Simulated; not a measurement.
# Si: energies, forces and stress near the listed structure

How do energy, forces, pressure and gap of Si change under moves of single atoms, random distortions, further strains and shifts, distortions that keep the symmetry? Each case is one self-consistent run.

Method: DFT PBE, scalar-relativistic, plane waves, PAW.

**1. Starting point**

It takes space group P6_3/mmc (No. 194, hexagonal). The conventional cell has a = 2.666 Å, b = 2.666 Å, c = 4.506 Å, α = 90.00°, β = 90.00°, γ = 120.00°. Si (site symmetry -6m2) has 12 Si at 2.67 to 2.73 Å as nearest neighbours.

Structure file:

```cif
data_structure
_symmetry_space_group_name_H-M 'P 1'
_symmetry_Int_Tables_number 1
_cell_length_a 2.6656
_cell_length_b 2.6656
_cell_length_c 4.5063
_cell_angle_alpha 90.000
_cell_angle_beta 90.000
_cell_angle_gamma 120.000
_cell_volume 27.73
loop_
_atom_site_label
_atom_site_type_symbol
_atom_site_fract_x
_atom_site_fract_y
_atom_site_fract_z
_atom_site_occupancy
Si1 Si 0.33333 0.66667 0.25000 1
Si2 Si 0.66667 0.33333 0.75000 1
```

The structure comes from the Materials Project (structure only).

**2. A single atom displaced**

Against the listed cell: atom 2 (Si) moved by 0.09 Å.

Input file input.yaml:

```yaml
crystal:
  lattice:
    - [2.6655775094, 0.0, 0.0]
    - [-1.3327887547, 2.3084578389, 0.0]
    - [0.0, 0.0, 4.50626927]
  atoms:
    - { symbol: Si, position: [0.33333333, 0.66666667, 0.25] }
    - { symbol: Si, position: [0.6861602034, 0.3723203968, 0.75] }
basis:
  ecutwfc: 420
kpoints:
  mp_grid: { grid: [15, 15, 8] }
hamiltonian:
  xc: pbe
scf:
  occupations: { method: gaussian, width: 0.1 }
output:
  forces: true
  stress: true
  eigenvalues: true
  populations: true
```

Command:

```bash
> dft run input.yaml --threads 1 --pin off --max-ram 1331MiB --backend cpu --events-out ev --progress --plain --runs-dir out
```

The log of the run, cut to the lines that bear on the results:

```text
Warning: RAYON_NUM_THREADS=1 ignored (pool sized by the plan → 1); use --threads N
[...]
Pseudopotentials: kind: paw
Pseudopotential: Si, paw, valence charge 4, recommended cutoff 420 eV (normal), Si.paw
Functional definition: PBE
[...]
Crystal: 2 atoms, lattice volume = 27.729 Å³
Basis set: ecut = 420 eV, 549 PW (Γ), exchange–correlation on 36×36×64 points (8 copies of the dense FFT grid, shifted against one another)
Bands: 8, of which v1, the nominal top of the filled ones, is band 4 counted from 1 (3 counted from 0)
Symmetry: 8 space group operations
Space group: Cmcm (ITA 63), of the structure as read, at distance tolerance 3.0e-5 Å
k-points: 320 of 1800
[...]
SCF iter   1: F=—  HF=-1270.609097 eV  |F-HF|=—  |Δ(HF+E_count)|=         —  Δρ=3.29e-3  dr2=1.66e-3  ethr=1.77e-3  ⟨swp⟩=5.1  Hψ=19454  notcnv=0
[...]
SCF iter   6: F=-1270.609504 eV  HF=-1270.609504 eV  |F-HF|=0.00e0  |Δ(HF+E_count)|=  1.13e-10  Δρ=1.11e-7  dr2=1.92e-12  ethr=3.42e-12  ⟨swp⟩=1.8  Hψ=8852  notcnv=0
[...]
SCF converged after 6 iterations
Free energy (F): -1270.609504 eV
[...]
E sigma→0 (E₀):  -1270.607842 eV
Entropy (-TS):   -0.003324 eV (-1.662 meV/atom)
Fermi energy:    11.338603 eV
[...]
--- Forces (eV/Å), atoms counted from 1 ---
  atom   1  Si     0.00000000    -0.03411853     0.00000000
  atom   2  Si     0.00000000     0.03411853     0.00000000
[...]
--- Stress (GPa, compression-positive) ---
        2.970171       0.000000       0.000000
        0.000000       2.408782       0.000000
        0.000000       0.000000       3.657972
  P = ⅓ Tr σ = 3.0123 GPa (30.123 kbar)
--- Band table (eV; the first three rows and the last of 320) ---
  k-point 0: bands = ["-3.5321", "3.0911", "3.9450", "20.2751", "20.5127", "21.5207", "21.7837", "22.2295"]
[...]
--- Löwdin populations: 2 sites ---
  site symbol       q [e]
     0     Si      3.8984
     1     Si      3.8984
  spilling = 0.025393 (of n_electrons = 8.000000)
```

Wall time 14 s (1 thread of an x86-64 CPU, shared host); peak memory 0.35 GiB.

Per atom:

| atom | Löwdin electrons |
| --- | --- |
| Si1 | 3.90 |
| Si2 | 3.90 |

The Löwdin counts miss 0.20 of the 8 electrons, which the atomic orbitals do not span, so they are no charges.

**3. Variant: xc rpbe, ecutwfc left out**

input.yaml, as its differences from that of step 2:

```diff
@@ -8,4 +8,2 @@
     - { symbol: Si, position: [0.6861602034, 0.3723203968, 0.75] }
-basis:
-  ecutwfc: 420
 kpoints:
@@ -13,3 +11,3 @@
 hamiltonian:
-  xc: pbe
+  xc: rpbe
 scf:
@@ -18,4 +16,3 @@
   forces: true
+  eigenvalues: true
   stress: true
-  eigenvalues: true
-  populations: true
```

Command:

```bash
> dft run input.yaml --threads 1 --pin off --max-ram 1331MiB --backend cpu --events-out ev --progress --plain --runs-dir out
```

The log of the run, cut to the lines that bear on the results:

```text
Warning: RAYON_NUM_THREADS=1 ignored (pool sized by the plan → 1); use --threads N
[...]
[... 2 set-up lines as earlier in the session ...]
Functional definition: RPBE
[...]
Crystal: 2 atoms, lattice volume = 27.729 Å³
Basis set: ecut = 420 eV, 549 PW (Γ), exchange–correlation on 36×36×64 points (8 copies of the dense FFT grid, shifted against one another)
Bands: 8, of which v1, the nominal top of the filled ones, is band 4 counted from 1 (3 counted from 0)
[... 2 set-up lines as earlier in the session ...]
k-points: 320 of 1800
[...]
SCF iter   1: F=—  HF=-1276.717425 eV  |F-HF|=—  |Δ(HF+E_count)|=         —  Δρ=5.08e-3  dr2=5.37e-3  ethr=1.77e-3  ⟨swp⟩=5.1  Hψ=19271  notcnv=0
[...]
SCF iter   6: F=-1276.716670 eV  HF=-1276.716670 eV  |F-HF|=0.00e0  |Δ(HF+E_count)|=  5.99e-10  Δρ=1.97e-7  dr2=4.99e-12  ethr=8.19e-12  ⟨swp⟩=1.9  Hψ=8736  notcnv=0
[...]
SCF converged after 6 iterations
Free energy (F): -1276.716670 eV
[...]
E sigma→0 (E₀):  -1276.715138 eV
Entropy (-TS):   -0.003063 eV (-1.532 meV/atom)
Fermi energy:    11.435041 eV
[...]
--- Forces (eV/Å), atoms counted from 1 ---
  atom   1  Si     0.00000000    -0.03004426     0.00000000
  atom   2  Si     0.00000000     0.03004426     0.00000000
[...]
--- Stress (GPa, compression-positive) ---
        4.246613       0.000000       0.000000
        0.000000       3.699973       0.000000
        0.000000       0.000000       4.794369
  P = ⅓ Tr σ = 4.2470 GPa (42.470 kbar)
--- Band table (eV; the first three rows and the last of 320) ---
  k-point 0: bands = ["-3.4540", "3.1950", "4.0090", "20.4253", "20.6579", "21.6468", "21.9001", "22.4056"]
[...]
```

Run time: 9.7 s. Hardware: 1 thread of an x86-64 CPU, shared host; peak memory 0.37 GiB.

| run | ending | energy change | pressure (GPa) | gap (eV) | force (eV/Å) | cycles | time |
| --- | --- | --- | --- | --- | --- | --- | --- |
| step 2 | converged | - | 3.0 | 0.00 | 0.03 | 6 | 14 s |
| variant | converged | not comparable | 4.2 | 0.00 | 0.03 | 6 | 9.7 s |

A change of functional puts the total energy on another scale; the pressure goes from 3.0 to 4.2 GPa. At this fixed cell a higher pressure means that this functional prefers a larger volume than the reference.

**4. A distortion that keeps the symmetry**

What differs from the listed cell: strain xx, yy, zz, yz, xz, xy = -4.2, -4.2, -2.7, +0.0, +0.0, +0.0 %.

Input file input.yaml:

```yaml
crystal:
  lattice:
    - [2.5542629926, 0.0, 0.0]
    - [-1.2771314963, 2.2120566395, 0.0]
    - [0.0, 0.0, 4.3856815043]
  atoms:
    - { symbol: Si, position: [0.33333333, 0.66666667, 0.25] }
    - { symbol: Si, position: [0.66666667, 0.33333333, 0.75] }
basis:
  ecutwfc: 420
kpoints:
  mp_grid: { grid: [18, 18, 10] }
hamiltonian:
  xc: pbe
scf:
  occupations: { method: gaussian, width: 0.1 }
output:
  forces: true
  stress: true
  eigenvalues: true
```

Command:

```bash
> dft run input.yaml --threads 1 --pin off --max-ram 1331MiB --backend cpu --events-out ev --progress --plain --runs-dir out
```

The log of the run, cut to the lines that bear on the results:

```text
Warning: RAYON_NUM_THREADS=1 ignored (pool sized by the plan → 1); use --threads N
[...]
[... 3 set-up lines as earlier in the session ...]
[...]
Crystal: 2 atoms, lattice volume = 24.780 Å³
Basis set: ecut = 420 eV, 513 PW (Γ), exchange–correlation on 36×36×60 points (8 copies of the dense FFT grid, shifted against one another)
Bands: 8, of which v1, the nominal top of the filled ones, is band 4 counted from 1 (3 counted from 0)
Symmetry: 24 space group operations
Space group: P63/mmc (ITA 194), of the structure as read, at distance tolerance 2.9e-5 Å
k-points: 222 of 3240
[...]
SCF iter   1: F=—  HF=-1270.425341 eV  |F-HF|=—  |Δ(HF+E_count)|=         —  Δρ=4.49e-3  dr2=3.12e-3  ethr=1.77e-3  ⟨swp⟩=5.1  Hψ=13800  notcnv=0
[...]
SCF iter   6: F=-1270.425320 eV  HF=-1270.425320 eV  |F-HF|=6.82e-13  |Δ(HF+E_count)|=  2.75e-11  Δρ=9.97e-8  dr2=1.41e-12  ethr=3.11e-12  ⟨swp⟩=2.0  Hψ=6109  notcnv=0
[...]
SCF converged after 6 iterations
Free energy (F): -1270.425320 eV
[...]
E sigma→0 (E₀):  -1270.423512 eV
Entropy (-TS):   -0.003617 eV (-1.809 meV/atom)
Fermi energy:    12.978743 eV
[...]
--- Forces (eV/Å), atoms counted from 1 ---
  atom   1  Si    -0.00000000     0.00000000     0.00000000
  atom   2  Si     0.00000000    -0.00000000    -0.00000000
[...]
--- Stress (GPa, compression-positive) ---
       17.856274       0.000000       0.000000
        0.000000      17.856274      -0.000000
        0.000000      -0.000000      17.161331
  P = ⅓ Tr σ = 17.6246 GPa (176.246 kbar)
--- Band table (eV; the first three rows and the last of 222) ---
  k-point 0: bands = ["-2.9716", "4.1452", "4.7546", "23.3540", "23.3540", "24.0817", "24.2164", "24.2164"]
[...]
```

It took 6 s on 1 thread of an x86-64 CPU, shared host; peak memory 0.34 GiB.

**5. A change within the space group**


input.yaml, as its differences from that of step 4:

```diff
@@ -2,5 +2,5 @@
   lattice:
-    - [2.5542629926, 0.0, 0.0]
-    - [-1.2771314963, 2.2120566395, 0.0]
-    - [0.0, 0.0, 4.3856815043]
+    - [2.8703738294, 0.0, 0.0]
+    - [-1.4351869147, 2.4858166547, 0.0]
+    - [0.0, 0.0, 4.4469217037]
   atoms:
@@ -11,3 +11,3 @@
 kpoints:
-  mp_grid: { grid: [18, 18, 10] }
+  mp_grid: { grid: [15, 15, 8] }
 hamiltonian:
```

Command:

```bash
> dft run input.yaml --threads 1 --pin off --max-ram 1331MiB --backend cpu --events-out ev --progress --plain --runs-dir out
```

The log of the run, cut to the lines that bear on the results:

```text
Warning: RAYON_NUM_THREADS=1 ignored (pool sized by the plan → 1); use --threads N
[...]
[... 3 set-up lines as earlier in the session ...]
[...]
Crystal: 2 atoms, lattice volume = 31.730 Å³
Basis set: ecut = 420 eV, 627 PW (Γ), exchange–correlation on 40×40×60 points (8 copies of the dense FFT grid, shifted against one another)
Bands: 8, of which v1, the nominal top of the filled ones, is band 4 counted from 1 (3 counted from 0)
[... 1 set-up line as earlier in the session ...]
Space group: P63/mmc (ITA 194), of the structure as read, at distance tolerance 3.2e-5 Å
k-points: 135 of 1800
[...]
SCF iter   1: F=—  HF=-1270.521070 eV  |F-HF|=—  |Δ(HF+E_count)|=         —  Δρ=2.31e-3  dr2=8.05e-4  ethr=1.77e-3  ⟨swp⟩=5.1  Hψ=8288  notcnv=0
[...]
SCF iter   6: F=-1270.521625 eV  HF=-1270.521625 eV  |F-HF|=3.87e-12  |Δ(HF+E_count)|=  7.96e-12  Δρ=1.98e-7  dr2=9.52e-12  ethr=6.12e-12  ⟨swp⟩=1.8  Hψ=3704  notcnv=0
[...]
SCF converged after 6 iterations
Free energy (F): -1270.521625 eV
[...]
E sigma→0 (E₀):  -1270.519438 eV
Entropy (-TS):   -0.004374 eV (-2.187 meV/atom)
Fermi energy:    9.463850 eV
[...]
--- Forces (eV/Å), atoms counted from 1 ---
  atom   1  Si    -0.00000000    -0.00000000     0.00000000
  atom   2  Si     0.00000000     0.00000000     0.00000000
[...]
--- Stress (GPa, compression-positive) ---
       -6.311549       0.000000       0.000000
       -0.000000      -6.311549       0.000000
        0.000000       0.000000      -7.672585
  P = ⅓ Tr σ = -6.7652 GPa (-67.652 kbar)
--- Band table (eV; the first three rows and the last of 135) ---
  k-point 0: bands = ["-4.1320", "2.8473", "3.3560", "16.0934", "16.0934", "17.8561", "17.8561", "20.3190"]
[...]
```

Wall time 4.9 s (1 thread of an x86-64 CPU, shared host); peak memory 0.33 GiB.

**6. Variant: starting moments, spin_polarized true**

Input file input.yaml:

```yaml
crystal:
  lattice:
    - [2.8703738294, 0.0, 0.0]
    - [-1.4351869147, 2.4858166547, 0.0]
    - [0.0, 0.0, 4.4469217037]
  atoms:
    - { symbol: Si, position: [0.33333333, 0.66666667, 0.25], spin: 1.0 }
    - { symbol: Si, position: [0.66666667, 0.33333333, 0.75], spin: 1.0 }
basis:
  ecutwfc: 420
kpoints:
  mp_grid: { grid: [15, 15, 8] }
hamiltonian:
  xc: pbe
scf:
  occupations: { method: gaussian, width: 0.1 }
output:
  forces: true
  eigenvalues: true
  stress: true
magnetization:
  spin_polarized: true
```

Command:

```bash
> dft run input.yaml --threads 1 --pin off --max-ram 1331MiB --backend cpu --events-out ev --progress --plain --runs-dir out
```

The log of the run, cut to the lines that bear on the results:

```text
Warning: RAYON_NUM_THREADS=1 ignored (pool sized by the plan → 1); use --threads N
[...]
[... 3 set-up lines as earlier in the session ...]
[...]
Crystal: 2 atoms, lattice volume = 31.730 Å³
Basis set: ecut = 420 eV, 627 PW (Γ), exchange–correlation on 40×40×60 points (8 copies of the dense FFT grid, shifted against one another)
Bands: 9, of which v1, the nominal top of the filled ones, is band 4 counted from 1 (3 counted from 0)
[... 2 set-up lines as earlier in the session ...]
Magnetic group: BNS 194.263 (UNI 1493), of the structure as read, at distance tolerance 3.2e-5 Å
k-points: 135 of 1800
[...]
Starting moments: Σ|m| = 2 μB on 2 of 2 sites
[...]
SCF iter   1: F=—  HF=-1270.138140 eV  |F-HF|=—  |Δ(HF+E_count)|=         —  Δρ=2.85e-2 (↑2.85e-2 ↓2.45e-2)  dr2=1.01e-1  dr2_m=1.81e-1  M=0.493 μB ∫|m|=0.493 μB  β_m=0.30  ethr=1.26e-3  ⟨swp⟩=1.0  Hψ=22608  notcnv=0
[...]
WARN: the starting moments were not kept: the SCF closed with an absolute magnetisation of 7.2e-7 μB, where they sum to 2 μB in size (2 sites). That is at most 0.1 of that sum. Measured as dr2_m measures the in/out step, that magnetisation stands 5.7e-14 eV from none, at or under the [...]
SCF converged after 13 iterations
Magnetization: -0.0000 μB (4.0000 up, 4.0000 down)
Absolute magnetization: 0.0000 μB (∫|ρ↑−ρ↓|, with the PAW one-centre terms)
Spin contamination: 0.0000 ħ² per cell (⟨S²⟩ above its minimum at these occupations)
Per-site moments (μB) at R_I (Å): [(-9.940892242611269e-8, 1.1439069622600522), (-9.940892242565844e-8, 1.1439069622600522)]
Free energy (F): -1270.521625 eV
[...]
E sigma→0 (E₀):  -1270.519438 eV
Entropy (-TS):   -0.004374 eV (-2.187 meV/atom)
Fermi energy:    9.463849 eV
[...]
--- Forces (eV/Å), atoms counted from 1 ---
  atom   1  Si     0.00000000    -0.00000000     0.00000000
  atom   2  Si    -0.00000000     0.00000000     0.00000000
[...]
--- Stress (GPa, compression-positive) ---
       -6.311554       0.000000       0.000000
        0.000000      -6.311554       0.000000
        0.000000       0.000000      -7.672579
  P = ⅓ Tr σ = -6.7652 GPa (-67.652 kbar)
--- Band table (eV; the first three rows and the last of 270) ---
  k-point 0 ↑: bands = ["-4.1320", "2.8473", "3.3560", "16.0934", "16.0934", "17.8561", "17.8561", "20.3190", "20.6740"]
[...]
```

It took 15 s on 1 thread of an x86-64 CPU, shared host; peak memory 0.36 GiB.

| run | ending | energy change | pressure (GPa) | gap (eV) | force (eV/Å) | cycles | time |
| --- | --- | --- | --- | --- | --- | --- | --- |
| step 5 | converged | 0 | -6.8 | 0.00 | 0.00 | 6 | 4.9 s |
| variant | converged | 0.0 meV/atom | -6.8 | 0.00 | 0.00 | 13 | 15 s |

With the changed spin polarisation the energy stays within 0.5 meV/atom: no moment survives, so both runs end on the same non-magnetic state.

**7. A random distortion, cell strained**

The change: strain xx, yy, zz, yz, xz, xy = +1.9, +2.7, +3.0, +0.3, +0.6, -1.0 %; atoms moved by 0.10 Å root mean square, at most 0.10 Å.

Input file input.yaml:

```yaml
crystal:
  lattice:
    - [2.7162501379, -0.0266557751, 0.0152204476]
    - [-1.3812096473, 2.3850374712, 0.0003770403]
    - [0.0257307975, 0.0155916917, 4.6401955927]
  atoms:
    - { symbol: Si, position: [0.3712827017, 0.6780465616, 0.2597131346] }
    - { symbol: Si, position: [0.6287172983, 0.3219534384, 0.7402868654] }
basis:
  ecutwfc: 420
kpoints:
  mp_grid: { grid: [16, 16, 8] }
hamiltonian:
  xc: pbe
scf:
  occupations: { method: gaussian, width: 0.1 }
output:
  forces: true
  stress: true
  eigenvalues: true
```

Command:

```bash
> dft run input.yaml --threads 1 --pin off --max-ram 1331MiB --backend cpu --events-out ev --progress --plain --runs-dir out
```

The log of the run, cut to the lines that bear on the results:

```text
Warning: RAYON_NUM_THREADS=1 ignored (pool sized by the plan → 1); use --threads N
[...]
[... 3 set-up lines as earlier in the session ...]
[...]
Crystal: 2 atoms, lattice volume = 29.889 Å³
Basis set: ecut = 420 eV, 579 PW (Γ), exchange–correlation on 40×40×64 points (8 copies of the dense FFT grid, shifted against one another)
Bands: 8, of which v1, the nominal top of the filled ones, is band 4 counted from 1 (3 counted from 0)
Symmetry: 2 space group operations
Space group: P-1 (ITA 2), of the structure as read, at distance tolerance 3.1e-5 Å
k-points: 1028 of 2048
[...]
SCF iter   1: F=—  HF=-1270.602369 eV  |F-HF|=—  |Δ(HF+E_count)|=         —  Δρ=2.46e-3  dr2=9.04e-4  ethr=1.77e-3  ⟨swp⟩=5.1  Hψ=63136  notcnv=0
[...]
SCF iter   6: F=-1270.602815 eV  HF=-1270.602815 eV  |F-HF|=1.05e-9  |Δ(HF+E_count)|=   7.26e-8  Δρ=1.87e-6  dr2=1.82e-9  ethr=2.66e-10  ⟨swp⟩=2.6  Hψ=30342  notcnv=0
[...]
SCF converged after 6 iterations
Free energy (F): -1270.602815 eV
[...]
E sigma→0 (E₀):  -1270.600476 eV
Entropy (-TS):   -0.004678 eV (-2.339 meV/atom)
Fermi energy:    10.265347 eV
[...]
--- Forces (eV/Å), atoms counted from 1 ---
  atom   1  Si     0.08057855     0.00291767    -0.21577285
  atom   2  Si    -0.08057855    -0.00291767     0.21577285
[...]
--- Stress (GPa, compression-positive) ---
       -2.602885       1.242123       0.224872
        1.242123      -3.870460      -0.051990
        0.224872      -0.051990      -1.751783
  P = ⅓ Tr σ = -2.7417 GPa (-27.417 kbar)
--- Band table (eV; the first three rows and the last of 1028) ---
  k-point 0: bands = ["-3.9052", "2.2025", "3.4038", "18.3563", "19.2747", "20.1411", "20.1908", "20.2572"]
[...]
```

Wall time 32 s (1 thread of an x86-64 CPU, shared host); peak memory 0.56 GiB.

(Continued in part 2 of 2.)
